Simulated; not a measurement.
# Ti: two normal modes frozen in

How does the energy of Ti (P6/mmm, No. 191; 3 atoms in the cell) change over two coordinates at once? A grid of runs gives the map.

Program: an electronic-structure code. Level of theory: DFT LDA, scalar-relativistic, plane waves, PAW. These are calculated values, not measurements.

7 further runs of the same task are left out: 7 set aside as unsound or not needed.

### 1 The starting structure

Symmetry: P6/mmm, No. 191, hexagonal system. The conventional cell has a = 4.567 Å, b = 4.567 Å, c = 2.826 Å, α = 90.00°, β = 90.00°, γ = 120.00°. Around Ti (site symmetry 6/mmm) lie 14 Ti at 2.83 to 2.99 Å. Ti (site symmetry -6m2) is surrounded by 11 Ti at 2.64 to 2.99 Å.

Coordinates:

```xyz
3
Lattice="4.5674 0.0000 0.0000 -2.2837 3.9555 0.0000 0.0000 0.0000 2.8262" Properties=species:S:1:pos:R:3 pbc="T T T"
Ti    0.0000    0.0000    0.0000
Ti    0.0000    2.6370    1.4131
Ti    2.2837    1.3185    1.4131
```

The structure comes from the Materials Project (structure only).

### 2 Quick check of gap, pressure and forces

input.yaml

```yaml
crystal:
  lattice:
    - [4.5673748306, 0.0, 0.0]
    - [-2.2836874153, 3.9554626319, 0.0]
    - [0.0, 0.0, 2.82624427]
  atoms:
    - { symbol: Ti, position: [0.0, 0.0, 0.0] }
    - { symbol: Ti, position: [0.33333333, 0.66666667, 0.5] }
    - { symbol: Ti, position: [0.66666667, 0.33333333, 0.5] }
basis:
  ecutwfc: 520.0
kpoints:
  mp_grid: { grid: [6, 6, 6] }
hamiltonian:
  xc: lda
  pseudopotentials: { kind: paw, paw: { folder: soft_1 } }
scf:
  occupations: { method: gaussian, width: 0.1 }
output:
  forces: true
  stress: true
  eigenvalues: true
```

The run is started by

```console
> dft run input.yaml --threads 2 --pin off --max-ram 4096MiB --backend cpu --events-out ev --progress --plain --runs-dir out
```

What it wrote, shortened:

```text
[...]
SCF converged after 7 iterations
Free energy (F): -7350.911793 eV
[...]
E sigma→0 (E₀):  -7350.903706 eV
Entropy (-TS):   -0.016174 eV (-5.391 meV/atom)
Fermi energy:    13.135660 eV
[...]
--- Forces (eV/Å), atoms counted from 1 ---
  atom   1  Ti     0.00000000     0.00000000     0.00000000
  atom   2  Ti    -0.00000000     0.00000000     0.00000000
  atom   3  Ti     0.00000000    -0.00000000     0.00000000
[...]
--- Stress (GPa, compression-positive) ---
       -8.112357       0.000000       0.000000
        0.000000      -8.112357       0.000000
        0.000000       0.000000      -7.553020
  P = ⅓ Tr σ = -7.9259 GPa (-79.259 kbar)
--- Band table (eV; the first three rows and the last of 28) ---
  k-point 0: bands = ["-43.1063", "-42.8364", "-42.6610", "-19.7438", "-19.7438", "-19.6326", "-19.6326", "-19.3432", "-19.1335", "-19.0474", "-19.0109", "-19.0109", "7.1530", "11.1940", "12.4717", "12.4717", "12.5872", "12.5872", "13.1226", "13.8091", "14.4316", "14.4316"]
[...]
```

Wall time 3.1 s (2 threads of Arm Neoverse N1, shared host); peak memory 0.33 GiB.

From the probe: pressure -7.9 GPa, largest force 0.00 eV/Å, gap on this mesh none (metal). The gap decides the next run's mesh: 12×12×14 points.

[end of part 1 of 4]
